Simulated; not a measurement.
# Ge: La on a Ge site

Aim: put La on a Ge site into a supercell of Ge, relax it, and see where its spin, its levels and any extra charge sit.

Method: DFT PBE, scalar-relativistic, plane waves, PAW.

### 1 The system as given

The structure is cubic, space group Fd-3m (No. 227). The conventional cell has a = 5.658 Å, b = 5.658 Å, c = 5.658 Å, α = 90.00°, β = 90.00°, γ = 90.00°. Ge (site symmetry -43m) has 4 Ge at 2.45 Å as nearest neighbours.

As a file:

```xyz
54
Lattice="0.0000 8.4867 8.4867 8.4867 0.0000 8.4867 8.4867 8.4867 0.0000" Properties=species:S:1:pos:R:3 pbc="T T T"
Ge    0.0000    0.0000    0.0000
Ge    2.8289    2.8289    0.0000
Ge    5.6578    5.6578    0.0000
Ge    2.8289    0.0000    2.8289
Ge    5.6578    2.8289    2.8289
Ge    8.4867    5.6578    2.8289
Ge    5.6578    0.0000    5.6578
Ge    8.4867    2.8289    5.6578
Ge   11.3156    5.6578    5.6578
Ge    0.0000    2.8289    2.8289
Ge    2.8289    5.6578    2.8289
Ge    5.6578    8.4867    2.8289
Ge    2.8289    2.8289    5.6578
Ge    5.6578    5.6578    5.6578
Ge    8.4867    8.4867    5.6578
Ge    5.6578    2.8289    8.4867
Ge    8.4867    5.6578    8.4867
Ge   11.3156    8.4867    8.4867
Ge    0.0000    5.6578    5.6578
Ge    2.8289    8.4867    5.6578
Ge    5.6578   11.3156    5.6578
Ge    2.8289    5.6578    8.4867
Ge    5.6578    8.4867    8.4867
Ge    8.4867   11.3156    8.4867
Ge    5.6578    5.6578   11.3156
Ge    8.4867    8.4867   11.3156
Ge   11.3156   11.3156   11.3156
Ge    1.4144    1.4144    1.4144
Ge    4.2434    4.2434    1.4144
Ge    7.0723    7.0723    1.4144
Ge    4.2434    1.4144    4.2434
Ge    7.0723    4.2434    4.2434
Ge    9.9012    7.0723    4.2434
Ge    7.0723    1.4144    7.0723
Ge    9.9012    4.2434    7.0723
Ge   12.7301    7.0723    7.0723
Ge    1.4144    4.2434    4.2434
Ge    4.2434    7.0723    4.2434
Ge    7.0723    9.9012    4.2434
Ge    4.2434    4.2434    7.0723
Ge    7.0723    7.0723    7.0723
Ge    9.9012    9.9012    7.0723
Ge    7.0723    4.2434    9.9012
Ge    9.9012    7.0723    9.9012
Ge   12.7301    9.9012    9.9012
Ge    1.4144    7.0723    7.0723
Ge    4.2434    9.9012    7.0723
Ge    7.0723   12.7301    7.0723
Ge    4.2434    7.0723    9.9012
Ge    7.0723    9.9012    9.9012
Ge    9.9012   12.7301    9.9012
Ge    7.0723    7.0723   12.7301
Ge    9.9012    9.9012   12.7301
Ge   12.7301   12.7301   12.7301
```

The runs take a perfect supercell of 54 atoms; the defect goes to fractional position (0.000, 0.000, 0.000).

### 2 The perfect supercell

input.yaml

```yaml
crystal:
  lattice:
    - [0.0, 8.48673, 8.48673]
    - [8.48673, 0.0, 8.48673]
    - [8.48673, 8.48673, 0.0]
  atoms:
    - { symbol: Ge, position: [0.0, 0.0, 0.0] }
    - { symbol: Ge, position: [0.0, 0.0, 0.333333] }
    - { symbol: Ge, position: [0.0, 0.0, 0.666667] }
    - { symbol: Ge, position: [0.0, 0.333333, 0.0] }
    - { symbol: Ge, position: [0.0, 0.333333, 0.333333] }
    - { symbol: Ge, position: [0.0, 0.333333, 0.666667] }
    - { symbol: Ge, position: [0.0, 0.666667, 0.0] }
    - { symbol: Ge, position: [0.0, 0.666667, 0.333333] }
    - { symbol: Ge, position: [0.0, 0.666667, 0.666667] }
    - { symbol: Ge, position: [0.333333, 0.0, 0.0] }
    - { symbol: Ge, position: [0.333333, 0.0, 0.333333] }
    - { symbol: Ge, position: [0.333333, 0.0, 0.666667] }
    - { symbol: Ge, position: [0.333333, 0.333333, 0.0] }
    - { symbol: Ge, position: [0.333333, 0.333333, 0.333333] }
    - { symbol: Ge, position: [0.333333, 0.333333, 0.666667] }
    - { symbol: Ge, position: [0.333333, 0.666667, 0.0] }
    - { symbol: Ge, position: [0.333333, 0.666667, 0.333333] }
    - { symbol: Ge, position: [0.333333, 0.666667, 0.666667] }
    - { symbol: Ge, position: [0.666667, 0.0, 0.0] }
    - { symbol: Ge, position: [0.666667, 0.0, 0.333333] }
    - { symbol: Ge, position: [0.666667, 0.0, 0.666667] }
    - { symbol: Ge, position: [0.666667, 0.333333, 0.0] }
    - { symbol: Ge, position: [0.666667, 0.333333, 0.333333] }
    - { symbol: Ge, position: [0.666667, 0.333333, 0.666667] }
    - { symbol: Ge, position: [0.666667, 0.666667, 0.0] }
    - { symbol: Ge, position: [0.666667, 0.666667, 0.333333] }
    - { symbol: Ge, position: [0.666667, 0.666667, 0.666667] }
    - { symbol: Ge, position: [0.083333, 0.083333, 0.083333] }
    - { symbol: Ge, position: [0.083333, 0.083333, 0.416667] }
    - { symbol: Ge, position: [0.083333, 0.083333, 0.75] }
    - { symbol: Ge, position: [0.083333, 0.416667, 0.083333] }
    - { symbol: Ge, position: [0.083333, 0.416667, 0.416667] }
    - { symbol: Ge, position: [0.083333, 0.416667, 0.75] }
    - { symbol: Ge, position: [0.083333, 0.75, 0.083333] }
    - { symbol: Ge, position: [0.083333, 0.75, 0.416667] }
    - { symbol: Ge, position: [0.083333, 0.75, 0.75] }
    - { symbol: Ge, position: [0.416667, 0.083333, 0.083333] }
    - { symbol: Ge, position: [0.416667, 0.083333, 0.416667] }
    - { symbol: Ge, position: [0.416667, 0.083333, 0.75] }
    - { symbol: Ge, position: [0.416667, 0.416667, 0.083333] }
    - { symbol: Ge, position: [0.416667, 0.416667, 0.416667] }
    - { symbol: Ge, position: [0.416667, 0.416667, 0.75] }
    - { symbol: Ge, position: [0.416667, 0.75, 0.083333] }
    - { symbol: Ge, position: [0.416667, 0.75, 0.416667] }
    - { symbol: Ge, position: [0.416667, 0.75, 0.75] }
    - { symbol: Ge, position: [0.75, 0.083333, 0.083333] }
    - { symbol: Ge, position: [0.75, 0.083333, 0.416667] }
    - { symbol: Ge, position: [0.75, 0.083333, 0.75] }
    - { symbol: Ge, position: [0.75, 0.416667, 0.083333] }
    - { symbol: Ge, position: [0.75, 0.416667, 0.416667] }
    - { symbol: Ge, position: [0.75, 0.416667, 0.75] }
    - { symbol: Ge, position: [0.75, 0.75, 0.083333] }
    - { symbol: Ge, position: [0.75, 0.75, 0.416667] }
    - { symbol: Ge, position: [0.75, 0.75, 0.75] }
basis:
  ecutwfc: 420
  fft_grid_basis: typed
kpoints:
  mp_grid: { grid: [1, 1, 1] }
hamiltonian:
  xc: pbe
  pseudopotentials: { kind: paw }
scf:
  occupations: { method: gaussian, width: 0.05 }
output:
  forces: true
  stress: false
  eigenvalues: true
  bader: false
  write_density: true
  volumetric_format: npy
```

Run with:

```sh
dft run input.yaml --threads 8 --pin off --max-ram 16384MiB --backend cpu --events-out ev --progress --plain --runs-dir out
```

The program printed, shortened:

```text
Warning: the atoms were moved onto the symmetric positions of the space group found under crystal.symmetry.tolerance 1.0e-5 (fractional; no operation is sought that the atoms, as they stand in a round, miss by more than twice it, and no atom is moved by as much as it), and the run uses [...]
Warning: RAYON_NUM_THREADS=8 ignored (pool sized by the plan → 8); use --threads N
[...]
Pseudopotentials: kind: paw
Pseudopotential: Ge, paw, valence charge 14, recommended cutoff 420 eV (normal), Ge.paw
Functional definition: PBE
[...]
Crystal: 54 atoms, lattice volume = 1222.506 Å³
Basis set: ecut = 420 eV, 23973 PW (Γ), exchange–correlation on 162×162×162 points (8 copies of the dense FFT grid, shifted against one another)
Bands: 454, of which v1, the nominal top of the filled ones, is band 378 counted from 1 (377 counted from 0)
Symmetry: 1296 space group operations
[...]
SCF iter   7: F=-231907.569050 eV  HF=-231907.569050 eV  |F-HF|=1.16e-10  |Δ(HF+E_count)|=   1.80e-9  Δρ=7.04e-8  dr2=2.70e-11  ethr=1.00e-12  ⟨swp⟩=1.0  Hψ=959  notcnv=0
[...]
SCF converged after 7 iterations
Free energy (F): -231907.569050 eV
[...]
E sigma→0 (E₀):  -231907.531037 eV
Entropy (-TS):   -0.076025 eV (-1.408 meV/atom)
Fermi energy:    8.715950 eV
[...]
--- Forces (eV/Å), atoms counted from 1 ---
  atom   1  Ge    -0.00000000     0.00000000     0.00000000
  atom   2  Ge    -0.00000000     0.00000000     0.00000000
  atom   3  Ge    -0.00000000     0.00000000     0.00000000
  atom   4  Ge    -0.00000000     0.00000000     0.00000000
  atom   5  Ge    -0.00000000     0.00000000     0.00000000
  atom   6  Ge    -0.00000000     0.00000000     0.00000000
  atom   7  Ge    -0.00000000     0.00000000     0.00000000
  atom   8  Ge    -0.00000000     0.00000000     0.00000000
[...]
--- Band table (eV) ---
[...]
```

Run time: 6.2 s. Hardware: 8 threads of Arm Neoverse V2, shared host; peak memory 1.8 GiB.

### 3 Relaxing the defect cell

Atoms within 3.2 Å of the site are nudged at random by about 0.03 Å and given small starting moments, so that symmetry and spin can break.

input.yaml, as its differences from that of step 2:

```diff
@@ -6,3 +6,3 @@
   atoms:
-    - { symbol: Ge, position: [0.0, 0.0, 0.0] }
+    - { symbol: La, position: [0.0010026625, -0.0046517446, 0.0014578509], spin: 0.5 }
     - { symbol: Ge, position: [0.0, 0.0, 0.333333] }
@@ -33,5 +33,5 @@
     - { symbol: Ge, position: [0.666667, 0.666667, 0.666667] }
-    - { symbol: Ge, position: [0.083333, 0.083333, 0.083333] }
+    - { symbol: Ge, position: [0.0887760813, 0.0799524329, 0.0819958799], spin: 0.5 }
     - { symbol: Ge, position: [0.083333, 0.083333, 0.416667] }
-    - { symbol: Ge, position: [0.083333, 0.083333, 0.75] }
+    - { symbol: Ge, position: [0.0845505399, 0.080216074, 0.7536694149], spin: 0.5 }
     - { symbol: Ge, position: [0.083333, 0.416667, 0.083333] }
@@ -39,3 +39,3 @@
     - { symbol: Ge, position: [0.083333, 0.416667, 0.75] }
-    - { symbol: Ge, position: [0.083333, 0.75, 0.083333] }
+    - { symbol: Ge, position: [0.08649312, 0.7508321646, 0.0816631443], spin: 0.5 }
     - { symbol: Ge, position: [0.083333, 0.75, 0.416667] }
@@ -51,3 +51,3 @@
     - { symbol: Ge, position: [0.416667, 0.75, 0.75] }
-    - { symbol: Ge, position: [0.75, 0.083333, 0.083333] }
+    - { symbol: Ge, position: [0.7489118053, 0.0835518581, 0.0842404708], spin: 0.5 }
     - { symbol: Ge, position: [0.75, 0.083333, 0.416667] }
@@ -60,2 +60,4 @@
     - { symbol: Ge, position: [0.75, 0.75, 0.75] }
+magnetization:
+  spin_polarized: true
 basis:
@@ -73,5 +75,10 @@
   stress: false
-  eigenvalues: true
+  eigenvalues: false
   bader: false
-  write_density: true
+  write_density: false
   volumetric_format: npy
+  populations: true
+relax:
+  adjacent_minimum: "off"
+  max_steps: 30
+  f_tol: 0.05
```

Run with:

```sh
dft run input.yaml --threads 8 --pin off --max-ram 16384MiB --backend cpu --events-out ev --progress --plain --runs-dir out
```

The program printed:

```text
settings of this run that can trade accuracy for cost: output.eigenvalues: false. Do not mix this run's numbers with those of runs without the same settings; the input reference describes each key
Warning: RAYON_NUM_THREADS=8 ignored (pool sized by the plan → 8); use --threads N
La: projections on atomic orbitals take those of the free atom [Kr 4d10] 4f0 5s2 5p6 5d1 6s2, of charge +0.00 (hamiltonian.pseudopotentials.projection_atoms); the dataset's partial waves leave at most 1.9e-5 of an orbital's norm unspanned inside its sphere
Engine: dft, aarch64-unknown-linux-gnu
[... 1 set-up line as earlier in the session ...]
Pseudopotential: La, paw, valence charge 11, recommended cutoff 420 eV (normal), La.paw
[... 2 set-up lines as earlier in the session ...]
  parameter kappa = 0.804
  parameter beta = 0.06672455060314922
  exchange = pbe_x(kappa = kappa, mu = beta*pi^2/3)
  correlation = pbe_c(beta = beta)
Crystal: 54 atoms, lattice volume = 1222.506 Å³
Basis set: ecut = 420 eV, 23973 PW (Γ), exchange–correlation on 162×162×162 points (8 copies of the dense FFT grid, shifted against one another)
Bands: 454, of which v1, the nominal top of the filled ones, is band 377 counted from 1 (376 counted from 0)
Symmetry: 1 space group operations
Space group: P1 (ITA 1), of the structure as read, at distance tolerance 1.1e-4 Å
Magnetic group: BNS 1.1 (UNI 1), of the structure as read, at distance tolerance 1.1e-4 Å
k-points: 1
Non-local potential: La, projectors of the file, l = 0: 3, l = 1: 2, l = 2: 2, l = 3: 3
Non-local potential: Ge, projectors of the file, l = 0: 2, l = 1: 2, l = 2: 3, l = 3: 1
PAW form: soft (Blöchl's): semilocal exchange-correlation on the pseudo side does not see the compensation charge
PAW one-centre angular grid: La, 590 points (default); XC on 64 Gauss nodes
PAW one-centre angular grid: Ge, 590 points (default); XC on 64 Gauss nodes
Initial density: superposition of atomic densities (chi_scale 0.1, normalization cell, long waves kept (reshape's long-wave potential 0.15 eV rms))
Starting moments: Σ|m| = 2.5 μB on 5 of 54 sites
Initial wavefunctions: pseudopotential atomic-orbital guess
Functional: x = pbe(κ = 0.804, μ = 0.2195149727645171), c = pbe(β = 0.06672455060314922)
SCF iter   1: F=—  HF=-233891.064733 eV  |F-HF|=—  |Δ(HF+E_count)|=         —  Δρ=1.35e-1 (↑1.31e-1 ↓1.35e-1)  dr2=2.14e3  dr2_m=8.17e-2  M=0.657 μB ∫|m|=1.008 μB  β_m=0.30  ethr=3.10e-3  ⟨swp⟩=5.0  Hψ=2870  notcnv=0  defer=92
Mixer restart at iter 1: flushing history
preconditioner: auto → Kerker (q_TF=auto, 2.517 Å⁻¹)  [metal: Δε(μ)=0.017 eV  Ē_g=21.634 eV  σ=0.050 eV  W_gap=0.18  n_scr=330 (ndim 8)  ℏωp=29.1 eV  f_vac=0.000  D(μ)=88.58/eV (n_scr^D=940)]
spin=Collinear: Kerker preconditioning applied to the charge; magnetization (m = ρ↑ − ρ↓) channel mixes plain (no charge-response kernel on spin).
SCF iter   2: F=—  HF=-233888.019526 eV  |F-HF|=—  |Δ(HF+E_count)|=    3.05e0  Δρ=3.75e-2 (↑3.75e-2 ↓3.62e-2)  dr2=7.38e1  dr2_m=4.43e-2  M=1.019 μB ∫|m|=1.177 μB  β_m=0.27  ethr=3.10e-3  ⟨swp⟩=4.0  Hψ=2340  notcnv=0  defer=132
SCF iter   3: F=—  HF=-233878.666476 eV  |F-HF|=—  |Δ(HF+E_count)|=    9.35e0  Δρ=3.03e-2 (↑3.03e-2 ↓2.94e-2)  dr2=4.76e1  dr2_m=2.92e-2  M=0.780 μB ∫|m|=0.951 μB  β_m=0.33  ethr=3.10e-3  ⟨swp⟩=2.0  Hψ=1670  notcnv=0  defer=132
SCF iter   4: F=—  HF=-233862.949071 eV  |F-HF|=—  |Δ(HF+E_count)|=    1.57e1  Δρ=1.20e-2 (↑1.20e-2 ↓1.19e-2)  dr2=1.12e1  dr2_m=6.49e-3  M=0.634 μB ∫|m|=0.674 μB  β_m=0.67  ethr=3.10e-3  ⟨swp⟩=3.5  Hψ=2460  notcnv=0  defer=132
SCF iter   5: F=—  HF=-233966.891672 eV  |F-HF|=—  |Δ(HF+E_count)|=    1.04e2  Δρ=1.65e-1 (↑1.65e-1 ↓1.65e-1)  dr2=2.43e3  dr2_m=1.80e-3  M=0.361 μB ∫|m|=0.475 μB  β_m=0.51  ethr=1.49e-3  ⟨swp⟩=4.0  Hψ=2828  notcnv=0  defer=134  recentre
SCF iter   6: F=—  HF=-233861.727963 eV  |F-HF|=—  |Δ(HF+E_count)|=    1.05e2  Δρ=4.72e-3 (↑4.64e-3 ↓4.72e-3)  dr2=2.02e0  dr2_m=6.80e-4  M=0.211 μB ∫|m|=0.263 μB  β_m=0.46  ethr=1.49e-3  ⟨swp⟩=4.0  Hψ=2601  notcnv=0  defer=132
[... 140 lines left out ...]
    - { symbol: Ge, position: [0.06600945193772025, 0.07961619006602101, 0.07477526243585332] }
    - { symbol: Ge, position: [0.07600129741962619, 0.09662365537100276, 0.41393601414860126] }
    - { symbol: Ge, position: [0.06828057374254333, 0.07952337417314188, 0.7781705492532593] }
    - { symbol: Ge, position: [0.07929924732185473, 0.43482496043729874, 0.07315555938712998] }
    - { symbol: Ge, position: [0.07930577642205108, 0.4360765874774266, 0.4118614797782413] }
    - { symbol: Ge, position: [0.08875334334965185, 0.4196411457131292, 0.745616534835629] }
    - { symbol: Ge, position: [0.1466216190391026, 0.5998507725542461, 0.12676979901752755] }
    - { symbol: Ge, position: [0.08875842336016959, 0.7638443140310333, 0.41293814906747717] }
    - { symbol: Ge, position: [0.08896289713930283, 0.7634292083678171, 0.7346791650752815] }
    - { symbol: Ge, position: [0.40547586724971185, 0.08588652466892643, 0.08113591965884642] }
    - { symbol: Ge, position: [0.4065994285859005, 0.08611376583317956, 0.425933089627172] }
    - { symbol: Ge, position: [0.4126778481191819, 0.08235749708082957, 0.7525004284917478] }
    - { symbol: Ge, position: [0.43004036267470935, 0.3990866829011779, 0.08542177416304897] }
    - { symbol: Ge, position: [0.41982071062105214, 0.4205356897388253, 0.41286634692500007] }
    - { symbol: Ge, position: [0.41998849932794163, 0.4203352650670819, 0.746974684670136] }
    - { symbol: Ge, position: [0.42338909557873794, 0.7547231271420806, 0.0776192113022054] }
    - { symbol: Ge, position: [0.41777650446682735, 0.7583727188483629, 0.4117462500168716] }
    - { symbol: Ge, position: [0.4238277273579849, 0.7545970016744388, 0.7435180497241601] }
    - { symbol: Ge, position: [0.6065714054413679, 0.1528142709140072, 0.12037438213829904] }
    - { symbol: Ge, position: [0.7498034805822866, 0.08469296034368928, 0.416978173727919] }
    - { symbol: Ge, position: [0.7502393590534203, 0.08457056399063001, 0.7497638471227135] }
    - { symbol: Ge, position: [0.7644000668784033, 0.4116914275307323, 0.07648227211035552] }
    - { symbol: Ge, position: [0.7515433793502091, 0.41494376654978476, 0.4171159431008078] }
    - { symbol: Ge, position: [0.7642427797505995, 0.41206743238357135, 0.7479138770981132] }
    - { symbol: Ge, position: [0.7487202836037573, 0.7526406415678123, 0.08552721290219456] }
    - { symbol: Ge, position: [0.7488748092435132, 0.7534940707299652, 0.4125245865286723] }
    - { symbol: Ge, position: [0.7551310632409853, 0.7548221070818433, 0.7451721728065592] }
--- Löwdin populations: 54 sites ---
  site symbol       q [e]    m [muB]
     0     La     10.7174    -0.0001
     1     Ge     13.9620    -0.0000
     2     Ge     13.9627    -0.0000
     3     Ge     13.9841    -0.0000
     4     Ge     13.9722    -0.0000
     5     Ge     13.9844    -0.0000
     6     Ge     14.0862    -0.0000
     7     Ge     14.0855    -0.0000
     8     Ge     13.9657    -0.0000
     9     Ge     13.9718    -0.0000
    10     Ge     13.9586    -0.0000
    11     Ge     13.9726    -0.0000
    12     Ge     13.9671    -0.0000
    13     Ge     13.9663    -0.0000
    14     Ge     13.9582    -0.0000
    15     Ge     14.0087    -0.0000
    16     Ge     13.9762    -0.0000
    17     Ge     13.9758    -0.0000
    18     Ge     14.0427    -0.0000
    19     Ge     14.0425    -0.0000
    20     Ge     13.9898     0.0000
    21     Ge     14.0079    -0.0000
    22     Ge     13.9751    -0.0000
    23     Ge     13.9752    -0.0000
    24     Ge     13.9641    -0.0000
    25     Ge     13.9953    -0.0000
    26     Ge     13.9647    -0.0000
    27     Ge     14.0797    -0.0000
    28     Ge     13.9904    -0.0000
    29     Ge     14.0812    -0.0000
    30     Ge     13.9517    -0.0000
    31     Ge     13.9526    -0.0000
    32     Ge     13.9680    -0.0000
    33     Ge     13.9674    -0.0000
    34     Ge     13.9635    -0.0000
    35     Ge     13.9637    -0.0000
    36     Ge     13.9773    -0.0000
    37     Ge     13.9776    -0.0000
    38     Ge     13.9755    -0.0000
    39     Ge     13.9969    -0.0000
    40     Ge     13.9811    -0.0000
    41     Ge     13.9813    -0.0000
    42     Ge     13.9859    -0.0000
    43     Ge     13.9573    -0.0000
    44     Ge     13.9854    -0.0000
    45     Ge     13.9769    -0.0000
    46     Ge     13.9707    -0.0000
    47     Ge     13.9719    -0.0000
    48     Ge     13.9846     0.0000
    49     Ge     13.9697     0.0000
    50     Ge     13.9856    -0.0000
    51     Ge     13.9509     0.0000
    52     Ge     13.9509     0.0000
    53     Ge     13.9671    -0.0000
  spilling = 0.001464 (of n_electrons = 753.000000)
settings of this run that can trade accuracy for cost: output.eigenvalues: false. Do not mix this run's numbers with those of runs without the same settings; the input reference describes each key
```

Wall time 7.6 min (8 threads of Arm Neoverse V2, shared host); peak memory 3.8 GiB.

```
step  energy from step 1 (eV)  largest force component (eV/Å)
   1                    0.000                           3.156
   2                   -2.037                           1.031
   3                   -2.444                           0.295
   4                   -2.568                           0.278
   5                   -2.771                           0.483
   6                   -3.105                           0.677
   7                   -3.516                           0.605
   8                   -3.863                           0.435
   9                   -4.138                           0.405
  10                   -4.373                           0.475
  11                   -4.531                           0.239
  12                   -4.598                           0.213
  13                   -4.646                           0.168
  14                   -4.655                           0.336
  15                   -4.710                           0.128
  16                   -4.766                           0.281
  17                   -4.807                           0.271
  18                   -4.860                           0.305
  19                   -4.913                           0.459
  20                   -4.924                           0.343
  21                   -4.938                           0.361
  22                   -4.984                           0.063
  23                   -4.988                           0.025
```

(Continued in part 2 of 3.)
